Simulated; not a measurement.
**Molecular dynamics of K5Sn2Ir2Cl16, charge -1**

input.yaml

```yaml
crystal:
  lattice:
    - [9.685921, 0.0, 0.0]
    - [0.0, 9.73492, 0.0]
    - [0.0, 0.0, 8.048733]
  atoms:
    - { symbol: K, position: [0.28336393, 0.30493127, 0.94117555] }
    - { symbol: K, position: [0.46000619, 0.47046317, 0.43015588] }
    - { symbol: K, position: [0.80071087, 0.47445598, 0.92473884] }
    - { symbol: K, position: [0.31813845, 0.01031303, 0.43039674] }
    - { symbol: K, position: [0.82410773, 0.65550731, 0.44707793] }
    - { symbol: Sn, position: [-0.04901828, 0.13212866, 0.57258254] }
    - { symbol: Sn, position: [0.45632111, 0.92076852, -0.09334379] }
    - { symbol: Ir, position: [0.51530394, 0.661428, 0.84539548] }
    - { symbol: Ir, position: [0.02828763, 0.34392017, 0.3855296] }
    - { symbol: Cl, position: [0.49432086, 0.74826651, 0.56356637] }
    - { symbol: Cl, position: [0.52654969, 0.88714787, 0.19298724] }
    - { symbol: Cl, position: [-0.09671365, 0.11302468, 0.87751161] }
    - { symbol: Cl, position: [0.16654422, 0.49961148, 0.2443053] }
    - { symbol: Cl, position: [0.54936121, 0.45550642, 0.70722455] }
    - { symbol: Cl, position: [0.72868553, 0.73471474, 0.82613374] }
    - { symbol: Cl, position: [0.0719772, 0.15973866, 0.20878403] }
    - { symbol: Cl, position: [0.55874064, 0.56050838, 0.09872262] }
    - { symbol: Cl, position: [0.73293998, 0.09559338, 0.4533021] }
    - { symbol: Cl, position: [0.01167683, 0.89073881, 0.54172858] }
    - { symbol: Cl, position: [0.23925546, 0.99332993, -0.12543135] }
    - { symbol: Cl, position: [0.01360799, 0.482608, 0.64605901] }
    - { symbol: Cl, position: [0.55605786, 0.15684943, 0.90814961] }
    - { symbol: Cl, position: [0.27092257, 0.62211644, 0.91681065] }
    - { symbol: Cl, position: [0.79580687, 0.36925093, 0.25669817] }
    - { symbol: Cl, position: [0.248813, 0.26982382, 0.49854085] }
total_charge: -1
basis:
  ecutwfc: 420.0
kpoints:
  mp_grid: { grid: [1, 1, 1] }
hamiltonian:
  xc: pbesol
scf:
  occupations: { method: fermi_dirac, width: 0.05 }
  lower_state_search: "off"
md:
  timestep: 3.0
  n_steps: 400
  ensemble: nvt_langevin
  temperature: 1120.0
  initial_velocities: maxwell_boltzmann
  seed: 560495
  friction: 0.01
```

Launched with:

```bash
$ dft run input.yaml --threads 2 --pin off --max-ram 5120MiB --backend cpu --events-out ev --progress --plain --runs-dir out
```

It goes on from the last frame of an earlier run, with new velocities.

Output, in part (step lines):

```
md step     0: t =     0.00 fs  T =  1075.2 K  F+E_penalty+E_count = -60073.01516849 eV  E_kin = 3.474509 eV  (11 SCF iters)
md step     1: t =     3.00 fs  T =  1043.6 K  F+E_penalty+E_count = -60073.15818391 eV  E_kin = 3.372394 eV  (9 SCF iters)
md step     2: t =     6.00 fs  T =  1095.6 K  F+E_penalty+E_count = -60073.34489572 eV  E_kin = 3.540327 eV  (9 SCF iters)
md step     3: t =     9.00 fs  T =  1134.8 K  F+E_penalty+E_count = -60073.51244673 eV  E_kin = 3.667255 eV  (9 SCF iters)
md step     4: t =    12.00 fs  T =  1143.2 K  F+E_penalty+E_count = -60073.64782016 eV  E_kin = 3.694373 eV  (9 SCF iters)
md step     5: t =    15.00 fs  T =  1120.0 K  F+E_penalty+E_count = -60073.72850818 eV  E_kin = 3.619375 eV  (7 SCF iters)
md step     6: t =    18.00 fs  T =  1060.1 K  F+E_penalty+E_count = -60073.75341977 eV  E_kin = 3.425699 eV  (7 SCF iters)
md step     7: t =    21.00 fs  T =  1029.2 K  F+E_penalty+E_count = -60073.73990883 eV  E_kin = 3.325717 eV  (7 SCF iters)
[... lines left out ...]
md step   400: t =  1200.00 fs  T =  1242.9 K  F+E_penalty+E_count = -60074.44511843 eV  E_kin = 4.016295 eV  (9 SCF iters)
```

The steps, from the saved trajectory:

```csv
time (fs),T (K),potential energy less start (eV)
0.0,1075,0.000
39.0,1077,-0.743
78.0,1025,-1.455
117.0,795,-1.380
156.0,1081,-2.150
195.0,976,-1.962
234.0,964,-1.586
273.0,1042,-0.629
312.0,935,-0.240
351.0,1041,-0.657
390.0,1062,-1.211
429.0,1167,-0.963
468.0,1221,-1.416
507.0,777,-1.129
546.0,1378,-1.762
585.0,947,-0.958
624.0,1167,-1.448
663.0,985,-1.510
702.0,1064,-1.699
741.0,1326,-2.415
780.0,947,-0.856
819.0,994,-1.713
858.0,849,-2.218
897.0,901,-2.072
936.0,1462,-1.893
975.0,1354,-1.549
1014.0,1136,-0.186
1053.0,1613,-1.574
1092.0,1337,-1.411
1131.0,1139,-1.301
1170.0,944,-0.122
```

All steps were run. A run of 1.2 ps of so small a system gives no equilibrium averages. Limits of this set-up: coarse k mesh, charged cell in a uniform background, uncorrected.

Mean squared displacements from the first frame to the last, about the centre of mass: K 1.95 Å², Sn 0.29 Å², Ir 0.09 Å², Cl 1.19 Å².

Last frame:

```xyz
25
Lattice="9.6859 0.0000 0.0000 0.0000 9.7349 0.0000 0.0000 0.0000 8.0487" Properties=species:S:1:pos:R:3
K 2.707 3.214 7.887
K 2.804 6.991 3.712
K 7.681 4.481 8.017
K 4.318 1.514 3.167
K 8.430 6.981 3.738
Sn -0.749 1.785 4.519
Sn 5.050 9.185 -0.563
Ir 5.356 6.884 6.915
Ir 0.110 4.020 3.259
Cl 5.211 7.833 4.768
Cl 6.357 10.666 0.793
Cl -1.293 1.814 6.577
Cl 0.331 5.718 1.663
Cl 5.367 4.640 5.707
Cl 7.726 7.196 7.004
Cl 0.457 2.413 1.434
Cl 5.451 6.152 1.110
Cl 7.187 0.466 3.543
Cl 0.649 9.364 4.641
Cl 2.850 9.912 0.733
Cl 0.357 5.196 5.104
Cl 4.688 1.412 6.041
Cl 2.974 6.392 6.828
Cl 7.536 3.791 3.110
Cl 2.445 3.940 2.914
```

Time of the run: 34 min on 2 threads of Intel(R) Xeon(R) Platinum 8259CL CPU @ 2.50GHz (Skylake/Cascade Lake), with other jobs on the host, peak memory 0.95 GiB.
